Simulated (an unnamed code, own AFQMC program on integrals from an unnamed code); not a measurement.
**TiHIClO (doublet): AFQMC on the coupled-cluster ladder as a fragment species, def2-SVP**

How near does AFQMC come to the top of the ladder for TiHIClO (doublet)?

Computed with the unnamed code, Gaussian basis, and an in-house AFQMC program on its integrals; all values are calculated. Level: def2-SVP, frozen cores.

The runs, in order: PBE (unrestricted); r2SCAN (unrestricted); CCSD(T) on UHF; PBE0 (unrestricted); B3LYP (unrestricted); CCSD(T) on UHF; wB97M-V (unrestricted); B2PLYP (unrestricted); CCSD(T) on UHF; PBE (unrestricted); r2SCAN (unrestricted); PBE0 (unrestricted); B3LYP (unrestricted); wB97M-V (unrestricted); B2PLYP (unrestricted); Phaseless AFQMC, CISD trial on UHF.

1 further run of the same task is left out (it didn't finish).

## (1) The system

The geometry is a PBE0/def2-SVP stationary point (not a proven minimum). No spin-orbit coupling is included. Elements past krypton take def2 core potentials.

5 atoms, charge 0, spin multiplicity 2.

Atoms are counted from 1 here; the program's logs count them from 0.

Bond lengths: O1–Ti2 1.739 Å, O1–H5 0.961 Å, Ti2–Cl3 2.206 Å, Ti2–I4 2.592 Å. Angles: Ti2–O1–H5 176.3°, O1–Ti2–Cl3 119.8°, O1–Ti2–I4 118.8°, Cl3–Ti2–I4 121.4°.

## (2) PBE (unrestricted)

The input, in.yaml:

```yaml
crystal:
  periodic: [false, false, false]
  atoms:
    - {symbol: O, position_ang: [-1.058557, 0.634954, 1.155942]}
    - {symbol: Ti, position_ang: [-0.635789, 0.192990, -0.472179]}
    - {symbol: Cl, position_ang: [-0.814090, -1.909071, -1.118285]}
    - {symbol: I, position_ang: [0.191163, 2.038387, -2.093822]}
    - {symbol: H, position_ang: [-1.280928, 0.937840, 2.040044]}
basis:
  gaussian: {orbitals: def2-SVP}
magnetization: {spin_polarized: true, initial_magnetization: 1}
hamiltonian: {xc: {name: PBE}}
output: {orbitals: {seedname: orbitals}}
```

Launch:

```console
$ dft run in.yaml --threads 1 --pin off --events-out ev --progress --plain --max-ram 8192MiB --backend cpu
```

Log:

```text
Functional definition: PBE
  name "PBE"
  cite "Perdew, Burke & Ernzerhof, Phys. Rev. Lett. 77, 3865 (1996) doi:10.1103/PhysRevLett.77.3865"
  parent pbe
  parameter kappa = 0.804
  parameter beta = 0.06672455060314922
  exchange = pbe_x(kappa = kappa, mu = beta*pi^2/3)
  correlation = pbe_c(beta = beta)
1092 factors; their error is unknown
mean field evaluation 1: about -45776.9694 eV, gradient 4.4e1 eV
mean field evaluation 2: about -45701.3077 eV, gradient 1.2e2 eV
mean field evaluation 4: about -45745.9126 eV, gradient 9.8e1 eV
mean field evaluation 8: about -45784.8109 eV, gradient 5.9e-1 eV
mean field evaluation 16: about -45784.7780 eV, gradient 5.0e-4 eV
mean field evaluation 32: about -45782.7686 eV, gradient 6.3e0 eV
mean field -45784.77798472 eV, -1682.5595569014 hartree, gradient 6.7e-6 eV, S^2 0.756486; 7 other end points of the search recorded, 0 dependent functions left out
reference -45784.77805995 eV, -1682.5595596660 hartree; 37, 36 occupied and 57, 58 virtual orbitals, 1092 factors
Total energy: -45784.77805995 eV, -1682.5595596660 hartree
```

Wall time 10 s (1 thread of AMD EPYC 7R13 (Zen 3), shared host); peak memory 1.6 GiB.

From the report: ⟨S²⟩ of the determinant 0.756 (pure doublet: 0.75).

## (3) r2SCAN (unrestricted)

Edit in.yaml of step 2 so:

```diff
@@ -11,3 +11,2 @@
 magnetization: {spin_polarized: true, initial_magnetization: 1}
-hamiltonian: {xc: {name: PBE}}
-output: {orbitals: {seedname: orbitals}}
+hamiltonian: {xc: {name: r2SCAN}}
```

Same command.

Log:

```text
Functional definition: r2SCAN
  name "r2SCAN"
  cite "Furness, Kaplan, Ning, Perdew & Sun, J. Phys. Chem. Lett. 11, 8208 (2020) doi:10.1021/acs.jpclett.0c02405"
  cite "Furness, Kaplan, Ning, Perdew & Sun, J. Phys. Chem. Lett. 11, 9248 (2020) doi:10.1021/acs.jpclett.0c03077"
  parent r2scan
  parameter k0 = 0.174
  parameter k1 = 0.065
  parameter a1 = 4.9479
  exchange = r2scan_x(k0 = k0, k1 = k1, a1 = a1)
  correlation = r2scan_c
1092 factors; their error is unknown
mean field evaluation 1: about -45793.4963 eV, gradient 3.9e1 eV
mean field evaluation 2: about -45725.1791 eV, gradient 1.3e2 eV
mean field evaluation 4: about -45787.3210 eV, gradient 5.1e1 eV
mean field evaluation 8: about -45799.2282 eV, gradient 1.1e-1 eV
mean field evaluation 16: about -45799.2255 eV, gradient 6.2e-1 eV
mean field -45799.22824849 eV, -1683.0905943002 hartree, gradient 2.1e-5 eV, S^2 0.758373; 5 other end points of the search recorded, 0 dependent functions left out
reference -45799.22828544 eV, -1683.0905956581 hartree; 37, 36 occupied and 57, 58 virtual orbitals, 1092 factors
Total energy: -45799.22828544 eV, -1683.0905956581 hartree
```

Wall time 19 s (1 thread of AMD EPYC 7R13 (Zen 3), shared host); peak memory 1.6 GiB.

From the report: ⟨S²⟩ of the determinant 0.758 (pure doublet: 0.75).

## (4) CCSD(T) on UHF

Edit in.yaml of step 3 so:

```diff
@@ -11,2 +11,2 @@
 magnetization: {spin_polarized: true, initial_magnetization: 1}
-hamiltonian: {xc: {name: r2SCAN}}
+correlation: {method: ccsd_t, electrons: outside_noble_gas, hamiltonian_folder: ham}
```

Launch:

```console
$ dft run in.yaml --threads 1 --pin off --events-out ev --progress --plain --max-ram 24576MiB --backend cuda --devices 0, --max-vram 18GiB
```

Log, cut to the lines that bear on the results:

```text
Functional definition: HF
  name "HF"
  cite "Fock, Z. Phys. 61, 126 (1930) doi:10.1007/BF01340294"
  parent pbe
[...]
1023 factors; integrals over basis functions are off by at most 8.5e-4 eV
[...]
mean field -45712.62455876 eV, -1679.9079674045 hartree, gradient 1.8e-6 eV, S^2 0.756737; 11 other end points of the search recorded, 0 dependent functions left out
determinant -45712.62455876 eV, -1679.9079674045 hartree, with singles and doubles -45726.80420045 eV, -1680.4290596253 hartree
determinant -45712.45727913 eV, -1679.9018199917 hartree, with singles and doubles -45726.51059799 eV, -1680.4182699341 hartree
determinant -45711.86322495 eV, -1679.8799889030 hartree, with singles and doubles -45725.87778003 eV, -1680.3950143030 hartree
determinant -45710.80895635 eV, -1679.8412452468 hartree, with singles and doubles -45724.86007476 eV, -1680.3576143241 hartree
determinant -45709.31642461 eV, -1679.7863957169 hartree, with singles and doubles -45722.92134337 eV, -1680.2863672597 hartree
determinant -45712.62455876 eV, -1679.9079674045 hartree, with singles and doubles -45726.80988112 eV, -1680.4292683862 hartree
determinant -45712.45727913 eV, -1679.9018199917 hartree, with singles and doubles -45726.51204603 eV, -1680.4183231485 hartree
24 core orbitals not correlated: weight in the atoms' cores, before any rotation towards them, 0.989 or more for the frozen orbitals, at most 0.008 for the correlated occupied ones
reference -45712.62455876 eV, -1679.9079674045 hartree; 13, 12 occupied and 57, 58 virtual orbitals, 1023 factors
second order -13.48754081 eV of doubles, -0.00000000 eV of singles
cycle   1  -14.18532100 eV  change    1.4e-6 eV  update   3.9e-6
perturbative correction -0.51435979 eV, -0.0189023735 hartree
Total energy: -45727.32423954 eV, -1680.4481707097 hartree
```

Wall time 32 s (1 × NVIDIA H100 80GB HBM3 with 1 thread of AMD EPYC 7R13 (Zen 3), shared host); peak host memory 1.6 GiB.

From the report: ⟨S²⟩ of the determinant 0.757 (pure doublet: 0.75); correlation -14.6997 eV; T1 0.026; largest double amplitude 0.04.

This run also writes the integrals to the folder ham.

## (5) PBE0 (unrestricted)

Edit in.yaml of step 4 so:

```diff
@@ -11,2 +11,3 @@
 magnetization: {spin_polarized: true, initial_magnetization: 1}
-correlation: {method: ccsd_t, electrons: outside_noble_gas, hamiltonian_folder: ham}
+hamiltonian: {xc: {name: PBE0}}
+output: {orbitals: {seedname: orbitals}}
```

Launch:

```console
$ dft run in.yaml --threads 1 --pin off --events-out ev --progress --plain --max-ram 8192MiB --backend cpu
```

Log, cut to the lines that bear on the results:

```text
Functional definition: PBE0
  name "PBE0"
  cite "Adamo & Barone, J. Chem. Phys. 110, 6158 (1999) doi:10.1063/1.478522"
  cite "Perdew, Burke & Ernzerhof, Phys. Rev. Lett. 77, 3865 (1996) doi:10.1103/PhysRevLett.77.3865"
  parent pbe
[...]
1023 factors; integrals over basis functions are off by at most 8.5e-4 eV
[...]
mean field -45786.91767424 eV, -1682.6381890408 hartree, gradient 1.7e-5 eV, S^2 0.756460; 4 other end points of the search recorded, 0 dependent functions left out
reference -45786.91773497 eV, -1682.6381912725 hartree; 37, 36 occupied and 57, 58 virtual orbitals, 1023 factors
Total energy: -45786.91773497 eV, -1682.6381912725 hartree
```

Wall time 17 s (1 thread of AMD EPYC 7R13 (Zen 3), shared host); peak memory 1.6 GiB.

From the report: ⟨S²⟩ of the determinant 0.756 (pure doublet: 0.75).

## (6) B3LYP (unrestricted)

Edit in.yaml of step 5 so:

```diff
@@ -11,3 +11,2 @@
 magnetization: {spin_polarized: true, initial_magnetization: 1}
-hamiltonian: {xc: {name: PBE0}}
-output: {orbitals: {seedname: orbitals}}
+hamiltonian: {xc: {name: B3LYP}}
```

Launched as before.

Log, cut to the lines that bear on the results:

```text
Functional definition: B3LYP
  name "B3LYP"
  cite "Stephens, Devlin, Chabalowski & Frisch, J. Phys. Chem. 98, 11623 (1994) doi:10.1021/j100096a001"
  cite "Becke, Phys. Rev. A 38, 3098 (1988) doi:10.1103/PhysRevA.38.3098"
  cite "Lee, Yang & Parr, Phys. Rev. B 37, 785 (1988) doi:10.1103/PhysRevB.37.785"
  cite "Vosko, Wilk & Nusair, Can. J. Phys. 58, 1200 (1980) doi:10.1139/p80-159"
[...]
1023 factors; integrals over basis functions are off by at most 8.5e-4 eV
[...]
mean field -45801.70195790 eV, -1683.1815014443 hartree, gradient 1.6e-5 eV, S^2 0.754839; 4 other end points of the search recorded, 0 dependent functions left out
reference -45801.70226525 eV, -1683.1815127391 hartree; 37, 36 occupied and 57, 58 virtual orbitals, 1023 factors
Total energy: -45801.70226525 eV, -1683.1815127391 hartree
```

It took 14 s on 1 thread of AMD EPYC 7R13 (Zen 3), shared host; peak memory 1.6 GiB.

From the report: ⟨S²⟩ of the determinant 0.755 (pure doublet: 0.75).

## (7) CCSD(T) on UHF

Edit in.yaml of step 6 so:

```diff
@@ -9,4 +9,4 @@
 basis:
-  gaussian: {orbitals: def2-SVP}
+  gaussian: {orbitals: def2-TZVPP}
 magnetization: {spin_polarized: true, initial_magnetization: 1}
-hamiltonian: {xc: {name: B3LYP}}
+correlation: {method: ccsd_t, electrons: outside_noble_gas}
```

Launch:

```console
$ dft run in.yaml --threads 1 --pin off --events-out ev --progress --plain --max-ram 24576MiB --backend cuda --devices 0, --max-vram 18GiB
```

Log, cut to the lines that bear on the results:

```text
Functional definition: HF
  name "HF"
  cite "Fock, Z. Phys. 61, 126 (1930) doi:10.1007/BF01340294"
  parent pbe
[...]
1455 factors; integrals over basis functions are off by at most 7.7e-4 eV
[...]
mean field -45723.00152969 eV, -1680.2893140527 hartree, gradient 5.9e-6 eV, S^2 0.756499; 11 other end points of the search recorded, 0 dependent functions left out
determinant -45723.00152969 eV, -1680.2893140527 hartree, with singles and doubles -45741.93216662 eV, -1680.9850021280 hartree
determinant -45722.81600875 eV, -1680.2824962836 hartree, with singles and doubles -45741.64968549 eV, -1680.9746211380 hartree
determinant -45722.24458178 eV, -1680.2614967298 hartree, with singles and doubles -45741.05479719 eV, -1680.9527593962 hartree
determinant -45721.15219317 eV, -1680.2213521888 hartree, with singles and doubles -45740.12652364 eV, -1680.9186459725 hartree
determinant -45719.64829162 eV, -1680.1660848264 hartree, with singles and doubles -45738.12035995 eV, -1680.8449208167 hartree
determinant -45723.00152969 eV, -1680.2893140527 hartree, with singles and doubles -45741.90023960 eV, -1680.9838288318 hartree
determinant -45722.81600875 eV, -1680.2824962836 hartree, with singles and doubles -45741.60979640 eV, -1680.9731552410 hartree
24 core orbitals not correlated: weight in the atoms' cores, before any rotation towards them, 0.987 or more for the frozen orbitals, at most 0.010 for the correlated occupied ones
reference -45723.00152969 eV, -1680.2893140527 hartree; 13, 12 occupied and 164, 165 virtual orbitals, 1455 factors
second order -18.09856207 eV of doubles, -0.00000000 eV of singles
cycle   1  -18.89871486 eV  change   -5.0e-6 eV  update   5.1e-6
perturbative correction -0.95872282 eV, -0.0352324137 hartree
Total energy: -45742.85896737 eV, -1681.0190614275 hartree
```

It took 51 s on 1 × NVIDIA H100 80GB HBM3 with 1 thread of AMD EPYC 7R13 (Zen 3), shared host; peak host memory 1.6 GiB.

From the report: ⟨S²⟩ of the determinant 0.756 (pure doublet: 0.75); correlation -19.8574 eV; T1 0.025; largest double amplitude 0.04.

## (8) wB97M-V (unrestricted)

Edit in.yaml of step 7 so:

```diff
@@ -9,4 +9,5 @@
 basis:
-  gaussian: {orbitals: def2-TZVPP}
+  gaussian: {orbitals: def2-SVP}
 magnetization: {spin_polarized: true, initial_magnetization: 1}
-correlation: {method: ccsd_t, electrons: outside_noble_gas}
+hamiltonian: {xc: {name: wB97M-V}}
+output: {orbitals: {seedname: orbitals}}
```

Launch:

```console
$ dft run in.yaml --threads 1 --pin off --events-out ev --progress --plain --max-ram 8192MiB --backend cpu
```

Log, cut to the lines that bear on the results:

```text
Functional definition: wB97M-V
  name "wB97M-V"
  cite "Mardirossian & Head-Gordon, J. Chem. Phys. 144, 214110 (2016) doi:10.1063/1.4952647"
  cite "Becke, J. Chem. Phys. 107, 8554 (1997) doi:10.1063/1.475007"
  cite "Vydrov & Van Voorhis, J. Chem. Phys. 133, 244103 (2010) doi:10.1063/1.3521275"
  # Of w^i u^j: cxij and so on, Table III.
[...]
  gx(w, u) = 1 - cx + cx01*u + cx10*w
  gss(w, u) = css00 + css04*u^4 + css10*w + css20*w^2 + css43*w^4*u^3
  gos(w, u) = cos00 + cos10*w + (cos20 + cos21*u)*w^2 + (cos60 + cos61*u)*w^6
[...]
      + integral(e_c_pw_mod_opposite_spin*gos(b97_w_opposite, b97_u_opposite)) + vv10(b, c)
1023 factors; integrals over basis functions are off by at most 8.5e-4 eV
198 factors; integrals over basis functions are off by at most 1.6e-4 eV
[...]
mean field -45795.00547631 eV, -1682.9354102848 hartree, gradient 1.4e-5 eV, S^2 0.753204; 4 other end points of the search recorded, 0 dependent functions left out
reference -45795.00557246 eV, -1682.9354138181 hartree; 37, 36 occupied and 57, 58 virtual orbitals, 1023 factors
Total energy: -45795.00557246 eV, -1682.9354138181 hartree
```

It took 77 s on 1 thread of AMD EPYC 7R13 (Zen 3), shared host; peak memory 1.6 GiB.

From the report: ⟨S²⟩ of the determinant 0.753 (pure doublet: 0.75).

## (9) B2PLYP (unrestricted)

Edit in.yaml of step 8 so:

```diff
@@ -11,3 +11,3 @@
 magnetization: {spin_polarized: true, initial_magnetization: 1}
-hamiltonian: {xc: {name: wB97M-V}}
-output: {orbitals: {seedname: orbitals}}
+hamiltonian: {xc: {name: B2PLYP}}
+correlation: {electrons: outside_noble_gas}
```

The command is unchanged.

Log, cut to the lines that bear on the results:

```text
Functional definition: B2PLYP
  name "B2PLYP"
  cite "Grimme, J. Chem. Phys. 124, 034108 (2006) doi:10.1063/1.2148954"
  cite "Becke, Phys. Rev. A 38, 3098 (1988) doi:10.1103/PhysRevA.38.3098"
  cite "Lee, Yang & Parr, Phys. Rev. B 37, 785 (1988) doi:10.1103/PhysRevB.37.785"
[...]
1023 factors; integrals over basis functions are off by at most 8.5e-4 eV
[...]
mean field -45773.01441017 eV, -1682.1272535101 hartree, gradient 6.3e-6 eV, S^2 0.755408; 4 other end points of the search recorded, 0 dependent functions left out
24 core orbitals not correlated: weight in the atoms' cores, before any rotation towards them, 0.991 or more for the frozen orbitals, at most 0.006 for the correlated occupied ones
reference -45773.01460611 eV, -1682.1272607109 hartree; 13, 12 occupied and 57, 58 virtual orbitals, 1023 factors
second order -17.59747415 eV of doubles, -0.00000000 eV of singles
Total energy: -45777.76592413 eV, -1682.3018684276 hartree
```

Run time: 20 s. Hardware: 1 thread of AMD EPYC 7R13 (Zen 3), shared host; peak memory 1.6 GiB.

From the report: ⟨S²⟩ of the determinant 0.755 (pure doublet: 0.75).

## (10) CCSD(T) on UHF

Edit in.yaml of step 9 so:

```diff
@@ -9,5 +9,4 @@
 basis:
-  gaussian: {orbitals: def2-SVP}
+  gaussian: {orbitals: "def2-QZVPP.json"}
 magnetization: {spin_polarized: true, initial_magnetization: 1}
-hamiltonian: {xc: {name: B2PLYP}}
-correlation: {electrons: outside_noble_gas}
+correlation: {method: ccsd_t, electrons: outside_noble_gas}
```

Launch:

```console
$ dft run in.yaml --threads 1 --pin off --events-out ev --progress --plain --max-ram 24576MiB --backend cuda --devices 0, --max-vram 18GiB
```

Log, cut to the lines that bear on the results:

```text
Functional definition: HF
  name "HF"
  cite "Fock, Z. Phys. 61, 126 (1930) doi:10.1007/BF01340294"
  parent pbe
[...]
2084 factors; integrals over basis functions are off by at most 6.8e-4 eV
[...]
mean field -45723.89486182 eV, -1680.3221434029 hartree, gradient 2.7e-6 eV, S^2 0.756557; 11 other end points of the search recorded, 0 dependent functions left out
determinant -45723.89486182 eV, -1680.3221434029 hartree, with singles and doubles -45744.61052898 eV, -1681.0834301293 hartree
determinant -45723.71079689 eV, -1680.3153791414 hartree, with singles and doubles -45744.33841880 eV, -1681.0734302648 hartree
determinant -45723.14198146 eV, -1680.2944755599 hartree, with singles and doubles -45743.74788853 eV, -1681.0517286773 hartree
determinant -45722.05002645 eV, -1680.2543469532 hartree, with singles and doubles -45742.82290106 eV, -1681.0177360150 hartree
determinant -45720.55030485 eV, -1680.1992332013 hartree, with singles and doubles -45740.73606559 eV, -1680.9410462261 hartree
determinant -45723.89486182 eV, -1680.3221434029 hartree, with singles and doubles -45744.41369954 eV, -1681.0761967808 hartree
determinant -45723.71079689 eV, -1680.3153791414 hartree, with singles and doubles -45744.13773233 eV, -1681.0660551730 hartree
24 core orbitals not correlated: weight in the atoms' cores, before any rotation towards them, 0.987 or more for the frozen orbitals, at most 0.010 for the correlated occupied ones
reference -45723.89486182 eV, -1680.3221434029 hartree; 13, 12 occupied and 295, 296 virtual orbitals, 2084 factors
second order -19.84777299 eV of doubles, -0.00000000 eV of singles
cycle   1  -20.51884081 eV  change   -3.1e-6 eV  update   4.7e-6
perturbative correction -1.09948320 eV, -0.0404052624 hartree
Total energy: -45745.51318584 eV, -1681.1166021570 hartree
```

Wall time 4.6 min (1 × NVIDIA H100 80GB HBM3 with 1 thread of AMD EPYC 7R13 (Zen 3), shared host); peak host memory 2.2 GiB.

From the report: ⟨S²⟩ of the determinant 0.757 (pure doublet: 0.75); correlation -21.6183 eV; T1 0.024; largest double amplitude 0.03.

## (11) PBE (unrestricted)

Edit in.yaml of step 10 so:

```diff
@@ -9,4 +9,5 @@
 basis:
-  gaussian: {orbitals: "def2-QZVPP.json"}
+  gaussian: {orbitals: def2-TZVP}
 magnetization: {spin_polarized: true, initial_magnetization: 1}
-correlation: {method: ccsd_t, electrons: outside_noble_gas}
+hamiltonian: {xc: {name: PBE}}
+output: {orbitals: {seedname: orbitals}}
```

Same command.

Log:

```text
Functional definition: PBE
  name "PBE"
  cite "Perdew, Burke & Ernzerhof, Phys. Rev. Lett. 77, 3865 (1996) doi:10.1103/PhysRevLett.77.3865"
  parent pbe
  parameter kappa = 0.804
  parameter beta = 0.06672455060314922
  exchange = pbe_x(kappa = kappa, mu = beta*pi^2/3)
  correlation = pbe_c(beta = beta)
1231 factors; their error is unknown
mean field evaluation 1: about -45772.8321 eV, gradient 7.8e1 eV
mean field evaluation 2: about -45481.7700 eV, gradient 1.8e2 eV
mean field evaluation 4: about -45700.1212 eV, gradient 1.8e2 eV
mean field evaluation 8: about -45795.0051 eV, gradient 1.9e0 eV
mean field evaluation 16: about -45795.0069 eV, gradient 2.1e-3 eV
mean field evaluation 32: about -45794.9463 eV, gradient 7.3e-1 eV
mean field -45795.00685910 eV, -1682.9354611013 hartree, gradient 1.7e-5 eV, S^2 0.755984; 7 other end points of the search recorded, 0 dependent functions left out
reference -45795.00690572 eV, -1682.9354628145 hartree; 37, 36 occupied and 132, 133 virtual orbitals, 1231 factors
Total energy: -45795.00690572 eV, -1682.9354628145 hartree
```

It took 19 s on 1 × NVIDIA H100 80GB HBM3 with 1 thread of AMD EPYC 7R13 (Zen 3), shared host; peak host memory 1.6 GiB.

From the report: ⟨S²⟩ of the determinant 0.756 (pure doublet: 0.75).

## (12) r2SCAN (unrestricted)

Edit in.yaml of step 11 so:

```diff
@@ -11,3 +11,2 @@
 magnetization: {spin_polarized: true, initial_magnetization: 1}
-hamiltonian: {xc: {name: PBE}}
-output: {orbitals: {seedname: orbitals}}
+hamiltonian: {xc: {name: r2SCAN}}
```

Same command.

Log, cut to the lines that bear on the results:

```text
Functional definition: r2SCAN
  name "r2SCAN"
  cite "Furness, Kaplan, Ning, Perdew & Sun, J. Phys. Chem. Lett. 11, 8208 (2020) doi:10.1021/acs.jpclett.0c02405"
  cite "Furness, Kaplan, Ning, Perdew & Sun, J. Phys. Chem. Lett. 11, 9248 (2020) doi:10.1021/acs.jpclett.0c03077"
  parent r2scan
[...]
1231 factors; their error is unknown
[...]
mean field -45809.21332033 eV, -1683.4575389223 hartree, gradient 2.5e-5 eV, S^2 0.757876; 5 other end points of the search recorded, 0 dependent functions left out
reference -45809.21333775 eV, -1683.4575395623 hartree; 37, 36 occupied and 132, 133 virtual orbitals, 1231 factors
Total energy: -45809.21333775 eV, -1683.4575395623 hartree
```

Wall time 16 s (1 × NVIDIA H100 80GB HBM3 with 1 thread of AMD EPYC 7R13 (Zen 3), shared host); peak host memory 1.6 GiB.

From the report: ⟨S²⟩ of the determinant 0.758 (pure doublet: 0.75).

## (13) PBE0 (unrestricted)

Edit in.yaml of step 12 so:

```diff
@@ -11,2 +11,3 @@
 magnetization: {spin_polarized: true, initial_magnetization: 1}
-hamiltonian: {xc: {name: r2SCAN}}
+hamiltonian: {xc: {name: PBE0}}
+output: {orbitals: {seedname: orbitals}}
```

Same command.

Log:

```text
Functional definition: PBE0
  name "PBE0"
  cite "Adamo & Barone, J. Chem. Phys. 110, 6158 (1999) doi:10.1063/1.478522"
  cite "Perdew, Burke & Ernzerhof, Phys. Rev. Lett. 77, 3865 (1996) doi:10.1103/PhysRevLett.77.3865"
  parent pbe
  parameter a = 0.25
  parameter kappa = 0.804
  parameter beta = 0.06672455060314922
  exchange = (1 - a)*pbe_x(kappa = kappa, mu = beta*pi^2/3) + a*exact_x
  correlation = pbe_c(beta = beta)
1347 factors; their error is unknown
mean field evaluation 1: about -45790.8926 eV, gradient 4.1e1 eV
mean field evaluation 2: about -45763.2106 eV, gradient 9.5e1 eV
mean field evaluation 4: about -45795.7639 eV, gradient 1.4e1 eV
mean field evaluation 8: about -45796.5990 eV, gradient 9.5e-2 eV
mean field evaluation 16: about -45797.0371 eV, gradient 2.2e-3 eV
mean field evaluation 32: about -45797.0371 eV, gradient 4.2e-5 eV
mean field -45797.03712805 eV, -1683.0100721093 hartree, gradient 1.5e-5 eV, S^2 0.755948; 4 other end points of the search recorded, 0 dependent functions left out
reference -45797.03716071 eV, -1683.0100733093 hartree; 37, 36 occupied and 132, 133 virtual orbitals, 1347 factors
Total energy: -45797.03716071 eV, -1683.0100733093 hartree
```

It took 18 s on 1 × NVIDIA H100 80GB HBM3 with 1 thread of AMD EPYC 7R13 (Zen 3), shared host; peak host memory 1.6 GiB.

From the report: ⟨S²⟩ of the determinant 0.756 (pure doublet: 0.75).

[end of part 1 of 2]
